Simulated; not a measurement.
# ZrS: debugging inputs

The task, for ZrS: alter the input in ways that users do by mistake, and trace each outcome to its cause.

The COD entry's cell or inner coordinates are ideal or old and differ from later refinements, so a difference from it is no clean test against experiment.

Program: an electronic-structure code. Level of theory: DFT PBE, scalar-relativistic, plane waves, PAW. These are calculated values, not measurements.

1 further run of the same task is left out (it didn't finish).

**1. Starting point**

Symmetry: Fm-3m, No. 225, cubic system. Conventional cell: a = 5.250 Å, b = 5.250 Å, c = 5.250 Å, α = 90.00°, β = 90.00°, γ = 90.00°. Zr (site symmetry m-3m) has 6 S at 2.62 Å as nearest neighbours. S (site symmetry m-3m) is surrounded by 6 Zr at 2.62 Å.

As a file:

```cif
data_structure
_symmetry_space_group_name_H-M 'P 1'
_symmetry_Int_Tables_number 1
_cell_length_a 3.7123
_cell_length_b 3.7123
_cell_length_c 3.7123
_cell_angle_alpha 60.000
_cell_angle_beta 60.000
_cell_angle_gamma 60.000
_cell_volume 36.18
loop_
_atom_site_label
_atom_site_type_symbol
_atom_site_fract_x
_atom_site_fract_y
_atom_site_fract_z
_atom_site_occupancy
Zr1 Zr 0.00000 0.00000 0.00000 1
S1 S 0.50000 0.50000 0.50000 1
```

Source of the structure: the Crystallography Open Database. It is taken as it stands there.

**2. The base run, which the others are set against**

Input file input.yaml:

```yaml
crystal:
  lattice:
    - [0.0, 2.625, 2.625]
    - [2.625, 0.0, 2.625]
    - [2.625, 2.625, 0.0]
  atoms:
    - { symbol: Zr, position: [0.0, 0.0, 0.0] }
    - { symbol: S, position: [0.5, 0.5, 0.5] }
basis:
  ecutwfc: 420
kpoints:
  mp_grid: { grid: [14, 14, 14] }
hamiltonian:
  xc: pbe
scf:
  occupations: { method: gaussian, width: 0.1 }
output:
  forces: true
  stress: true
  eigenvalues: true
  populations: true
  write_density: true
  write_potential: true
  elf: true
  volumetric_format: npy
```

Its results, from an earlier run: -2544.3396 eV/atom at zero smearing, pressure -1.62 GPa, largest force 0.000 eV/Å, no gap on the mesh, in 6 SCF cycles and 2.4 s.

The trials below also drop the population analysis, and some take a cap on SCF cycles, a coarser mesh or a wider smearing so that they end quickly.

**3. Trial 1: the input is changed**

input.yaml, as its differences from that of step 2:

```diff
@@ -11,3 +11,3 @@
 kpoints:
-  mp_grid: { grid: [14, 14, 14] }
+  mp_grid: { grid: [1, 1, 1] }
 hamiltonian:
@@ -20,6 +20 @@
   eigenvalues: true
-  populations: true
-  write_density: true
-  write_potential: true
-  elf: true
-  volumetric_format: npy
```

The run is started by

```bash
> dft run input.yaml --threads 1 --pin off --max-ram 2560MiB --backend cpu --events-out ev --progress --plain --runs-dir out
```

Output, cut to the lines that bear on the results:

```text
Warning: RAYON_NUM_THREADS=1 ignored (pool sized by the plan → 1); use --threads N
[...]
Pseudopotentials: kind: paw
Pseudopotential: Zr, paw, valence charge 12, recommended cutoff 420 eV (normal), Zr.paw
Pseudopotential: S, paw, valence charge 6, recommended cutoff 420 eV (normal), S.paw
Functional definition: PBE
[...]
Crystal: 2 atoms, lattice volume = 36.176 Å³
Basis set: ecut = 420 eV, 725 PW (Γ), exchange–correlation on 50×50×50 points (8 copies of the dense FFT grid, shifted against one another)
Bands: 13, of which v1, the nominal top of the filled ones, is band 9 counted from 1 (8 counted from 0)
Symmetry: 48 space group operations
Space group: Fm-3m (ITA 225), of the structure as read, at distance tolerance 3.3e-5 Å
k-points: 1
[...]
SCF iter   1: F=—  HF=-5076.844814 eV  |F-HF|=—  |Δ(HF+E_count)|=         —  Δρ=8.55e-2  dr2=4.50e0  ethr=1.77e-3  ⟨swp⟩=5.0  Hψ=68  notcnv=0
[...]
SCF iter  15: F=-5075.199341 eV  HF=-5075.199341 eV  |F-HF|=2.31e-9  |Δ(HF+E_count)|=   7.35e-8  Δρ=2.05e-6  dr2=2.84e-9  ethr=5.56e-10  ⟨swp⟩=3.0  Hψ=42  notcnv=0
[...]
SCF converged after 15 iterations
Free energy (F): -5075.199341 eV
[...]
E sigma→0 (E₀):  -5075.099963 eV
Entropy (-TS):   -0.198756 eV (-99.378 meV/atom)
Fermi energy:    12.940129 eV
[...]
--- Forces (eV/Å), atoms counted from 1 ---
  atom   1  Zr     0.00000000    -0.00000000     0.00000000
  atom   2  S     -0.00000000     0.00000000    -0.00000000
[...]
--- Stress (GPa, compression-positive) ---
       60.508577       0.000000       0.000000
       -0.000000      60.508577       0.000000
        0.000000      -0.000000      60.508577
  P = ⅓ Tr σ = 60.5086 GPa (605.086 kbar)
--- Band table (eV) ---
  k-point 0: bands = ["-36.3308", "-14.2416", "-14.2416", "-14.2416", "0.4413", "12.8178", "12.8178", "12.8178", "12.9626", "12.9626", "12.9626", "13.7911", "13.7911"]
```

Run time: 0.34 s. Hardware: 1 thread of Intel Xeon 6975P-C (Granite Rapids), shared host; peak memory 0.3 GiB.

**Diagnosis.** The run ends without an error, yet its numbers are not those of the crystal and state that were meant. The fault is one k-point for a metal. One point can't sample a Fermi surface. It gives an energy at zero smearing 6.79 eV per atom above the sound run's and a pressure of 60.5 GPa against -1.6. The cure is a converged mesh.

**4. Trial 2**

input.yaml, as its differences from that of step 2:

```diff
@@ -9,3 +9,3 @@
 basis:
-  ecutwfc: 420
+  ecutwfc: 40
 kpoints:
@@ -16,2 +16,3 @@
   occupations: { method: gaussian, width: 0.1 }
+  max_iter: 70
 output:
@@ -20,6 +21 @@
   eigenvalues: true
-  populations: true
-  write_density: true
-  write_potential: true
-  elf: true
-  volumetric_format: npy
```

The run is started by

```bash
> dft run input.yaml --threads 1 --pin off --max-ram 2560MiB --backend cpu --events-out ev --progress --plain --runs-dir out
```

Output, cut to the lines that bear on the results:

```text
Warning: basis.ecutwfc = 40 eV is below the records' recommended 420 eV, and the density's cutoff is lower with it unless basis.ecutrho_ratio is high enough to keep the records' density cutoff: compare with a run at a higher cutoff
Warning: RAYON_NUM_THREADS=1 ignored (pool sized by the plan → 1); use --threads N
[...]
Pseudopotentials: kind: paw
Pseudopotential: Zr, paw, valence charge 12, recommended cutoff 420 eV (normal), Zr.paw
Pseudopotential: S, paw, valence charge 6, recommended cutoff 420 eV (normal), S.paw
Functional definition: PBE
[...]
Crystal: 2 atoms, lattice volume = 36.176 Å³
Basis set: ecut = 40 eV, 15 PW (Γ), exchange–correlation on 16×16×16 points (8 copies of the dense FFT grid, shifted against one another)
Bands: 13, of which v1, the nominal top of the filled ones, is band 9 counted from 1 (8 counted from 0)
Symmetry: 48 space group operations
Space group: Fm-3m (ITA 225), of the structure as read, at distance tolerance 3.3e-5 Å
k-points: 104 of 2744
[...]
SCF iter   1: F=—  HF=-4940.986860 eV  |F-HF|=—  |Δ(HF+E_count)|=         —  Δρ=5.02e-1  dr2=1.07e2  ethr=1.77e-3  ⟨swp⟩=1.0  Hψ=2130  notcnv=0
[...]
SCF iter   9: F=-4859.452954 eV  HF=-4859.452954 eV  |F-HF|=1.97e-8  |Δ(HF+E_count)|=   2.10e-6  Δρ=1.52e-5  dr2=5.76e-8  ethr=5.56e-10  ⟨swp⟩=2.2  Hψ=3984  notcnv=0
[...]
SCF converged after 9 iterations
Free energy (F): -4859.452954 eV
[...]
E sigma→0 (E₀):  -4859.449568 eV
Entropy (-TS):   -0.006772 eV (-3.386 meV/atom)
Fermi energy:    20.739748 eV
[...]
--- Forces (eV/Å), atoms counted from 1 ---
  atom   1  Zr    -0.00000000     0.00000000     0.00000000
  atom   2  S      0.00000000    -0.00000000    -0.00000000
[...]
--- Stress (GPa, compression-positive) ---
     -917.046078       0.000000       0.000000
        0.000000    -917.046078       0.000000
        0.000000       0.000000    -917.046078
  P = ⅓ Tr σ = -917.0461 GPa (-9170.461 kbar)
--- Band table (eV; the first three rows and the last of 104) ---
  k-point 0: bands = ["-49.2449", "-2.3113", "-2.3113", "-2.3113", "1.5218", "19.7331", "19.7331", "19.7331", "20.2336", "20.2336", "20.2336", "21.1564", "21.1564"]
[...]
```

It took 0.39 s on 1 thread of Intel Xeon 6975P-C (Granite Rapids), shared host; peak memory 0.29 GiB.

**Diagnosis.** The run ends without an error, yet its numbers are not those of the crystal and state that were meant. The fault is a cutoff meant in rydberg typed as eV. A bare number is read in eV; 1 Ry is 13.606 eV. It gives an energy at zero smearing 115 eV per atom above the sound run's and a pressure of -917.0 GPa against -1.6. Remedy: a cutoff in eV, here the recommended one.

**5. Trial 3: the input is changed**

Input file input.yaml:

```yaml
crystal:
  lattice:
    - [0.0, 2.625, 2.625]
    - [2.625, 0.0, 2.625]
    - [2.625, 2.625, 0.0]
  atoms:
    - { symbol: Zr, position: [0.5, 0.5, 0.5] }
    - { symbol: S, position: [0.0, 0.0, 0.0] }
basis:
  ecutwfc: 420
kpoints:
  mp_grid: { grid: [14, 14, 14] }
hamiltonian:
  xc: pbe
scf:
  occupations: { method: gaussian, width: 0.1 }
  max_iter: 81
output:
  forces: true
  stress: true
  eigenvalues: true
```

The run is started by

```bash
> dft run input.yaml --threads 1 --pin off --max-ram 2560MiB --backend cpu --events-out ev --progress --plain --runs-dir out
```

Output, cut to the lines that bear on the results:

```text
Warning: RAYON_NUM_THREADS=1 ignored (pool sized by the plan → 1); use --threads N
[...]
Pseudopotentials: kind: paw
Pseudopotential: Zr, paw, valence charge 12, recommended cutoff 420 eV (normal), Zr.paw
Pseudopotential: S, paw, valence charge 6, recommended cutoff 420 eV (normal), S.paw
Functional definition: PBE
[...]
Crystal: 2 atoms, lattice volume = 36.176 Å³
Basis set: ecut = 420 eV, 725 PW (Γ), exchange–correlation on 50×50×50 points (8 copies of the dense FFT grid, shifted against one another)
Bands: 13, of which v1, the nominal top of the filled ones, is band 9 counted from 1 (8 counted from 0)
Symmetry: 48 space group operations
Space group: Fm-3m (ITA 225), of the structure as read, at distance tolerance 3.3e-5 Å
k-points: 104 of 2744
[...]
SCF iter   1: F=—  HF=-5088.684973 eV  |F-HF|=—  |Δ(HF+E_count)|=         —  Δρ=1.62e-3  dr2=6.44e-4  ethr=1.77e-3  ⟨swp⟩=5.3  Hψ=16970  notcnv=0
[...]
SCF iter   6: F=-5088.682981 eV  HF=-5088.682981 eV  |F-HF|=9.34e-9  |Δ(HF+E_count)|=   2.76e-8  Δρ=7.14e-6  dr2=2.08e-8  ethr=5.56e-10  ⟨swp⟩=6.9  Hψ=7318  notcnv=0
[...]
SCF converged after 6 iterations
Free energy (F): -5088.682981 eV
[...]
E sigma→0 (E₀):  -5088.679103 eV
Entropy (-TS):   -0.007757 eV (-3.879 meV/atom)
Fermi energy:    14.626582 eV
[...]
--- Forces (eV/Å), atoms counted from 1 ---
  atom   1  Zr     0.00000000    -0.00000000     0.00000000
  atom   2  S     -0.00000000     0.00000000    -0.00000000
[...]
--- Stress (GPa, compression-positive) ---
       -1.619665       0.000000       0.000000
        0.000000      -1.619665       0.000000
        0.000000       0.000000      -1.619665
  P = ⅓ Tr σ = -1.6197 GPa (-16.197 kbar)
--- Band table (eV; the first three rows and the last of 104) ---
  k-point 0: bands = ["-35.3968", "-13.3635", "-13.3635", "-13.3635", "-1.2508", "11.0612", "11.0612", "11.0612", "13.2649", "13.2649", "13.2649", "13.9347", "13.9347", "16.4692", "21.8097", "26.6942", "26.6942"]
[...]
```

It took 1.9 s on 1 thread of Intel Xeon 6975P-C (Granite Rapids), shared host; peak memory 0.38 GiB.

The change (two atoms' positions swapped) does no harm here: energy and pressure stay within 1 meV/atom and 0.3 GPa of the sound run.

**6. Trial 4: the input is changed**

input.yaml, as its differences from that of step 2:

```diff
@@ -13,3 +13,3 @@
 hamiltonian:
-  xc: pbe
+  xc: optb88
 scf:
@@ -20,6 +20 @@
   eigenvalues: true
-  populations: true
-  write_density: true
-  write_potential: true
-  elf: true
-  volumetric_format: npy
```

The run is started by

```bash
> dft run input.yaml --threads 1 --pin off --max-ram 2560MiB --backend cpu --events-out ev --progress --plain --runs-dir out
```

Output:

```text
Error: YAML parse error: error: line 14 column 7: hamiltonian.xc: unknown variant `optb88`, expected one of `lda`, `lda-pw`, `pw92`, `pbe`, `pbesol`, `rpbe`, `revpbe`, `blyp`, `pbe0`, `revpbe0`, `b3lyp`, `b3lyp5`, `hse06`, `wpbeh`, `hiss`, `lc_wpbe`, `cam_b3lyp`, `hf`, `r2scan`, `r2scanh`, `r2scan0`, `r2scan50`
  --> <input>:14:7
   |
12 |   mp_grid: { grid: [14, 14, 14] }
13 | hamiltonian:
14 |   xc: optb88
   |       ^ hamiltonian.xc: unknown variant `optb88`, expected one of `lda`, `lda-pw`, `pw92`, `pbe`, `pbesol`, `rpbe`, `revpbe`, `blyp`, `pbe0`, `revpbe0`, `b3lyp`, `b3lyp5`, `hse06`, `wpbeh`, `hiss`, `lc_wpbe`, `cam_b3lyp`, `hf`, `r2scan`, `r2scanh`, `r2scan0`, `r2scan50`
15 | scf:
16 |   occupations: { method: gaussian, width: 0.1 }
   |
```

Run time: 0.02 s. Hardware: 1 thread of Intel Xeon 6975P-C (Granite Rapids), shared host; peak memory 0.027 GiB.

**Diagnosis.** The input was turned down. The fault is a functional's name that the program doesn't know. The name isn't in the program's list. Remedy: a listed name.

**7. Trial 5: an altered input**

input.yaml, as its differences from that of step 2:

```diff
@@ -16,2 +16,3 @@
   occupations: { method: gaussian, width: 0.1 }
+  n_extra_bands: 0
 output:
@@ -20,6 +21 @@
   eigenvalues: true
-  populations: true
-  write_density: true
-  write_potential: true
-  elf: true
-  volumetric_format: npy
```

The run is started by

```bash
> dft run input.yaml --threads 1 --pin off --max-ram 2560MiB --backend cpu --events-out ev --progress --plain --runs-dir out
```

Output:

```text
Error: inconsistent input (scf.n_extra_bands, scf.occupations.method): n_bands = 9 leaves no empty band above the 9 bands per channel that the deck's 18 electrons occupy, and the occupations search for the Fermi level (a smearing at a finite width, or tetrahedra): a level found among occupied bands alone can fill a metal as an insulator; raise scf.n_extra_bands until at least 10 bands are solved (omitted, it auto-derives to 13) (see scf.n_extra_bands in the input reference)
```

It took 0.05 s on 1 thread of Intel Xeon 6975P-C (Granite Rapids), shared host; peak memory 0.093 GiB.

Cause: The input was turned down. The fault is no empty bands beside a smearing. A smearing spreads electrons over states above the Fermi level, and these must be among the bands solved. Remedy: more bands, as the default count gives.

**8. Results**

| quantity | value |
| --- | --- |
| trial 1 | one k-point for a metal: converged, wrong result |
| trial 2 | a cutoff meant in rydberg typed as eV: converged, wrong result |
| trial 3 | two atoms' positions swapped: converged, no harm here |
| trial 4 | a functional's name that the program doesn't know: refused |
| trial 5 | no empty bands beside a smearing: refused |

In words: Of the 5 altered inputs in this session: 2 refused, 2 finished with a wrong result and 1 finished with little harm. Those that finish are the dangerous kind: their numbers look like results, and only the log's warnings or a comparison with a sound run give them away. The settings are coarse, so take the values as rough.
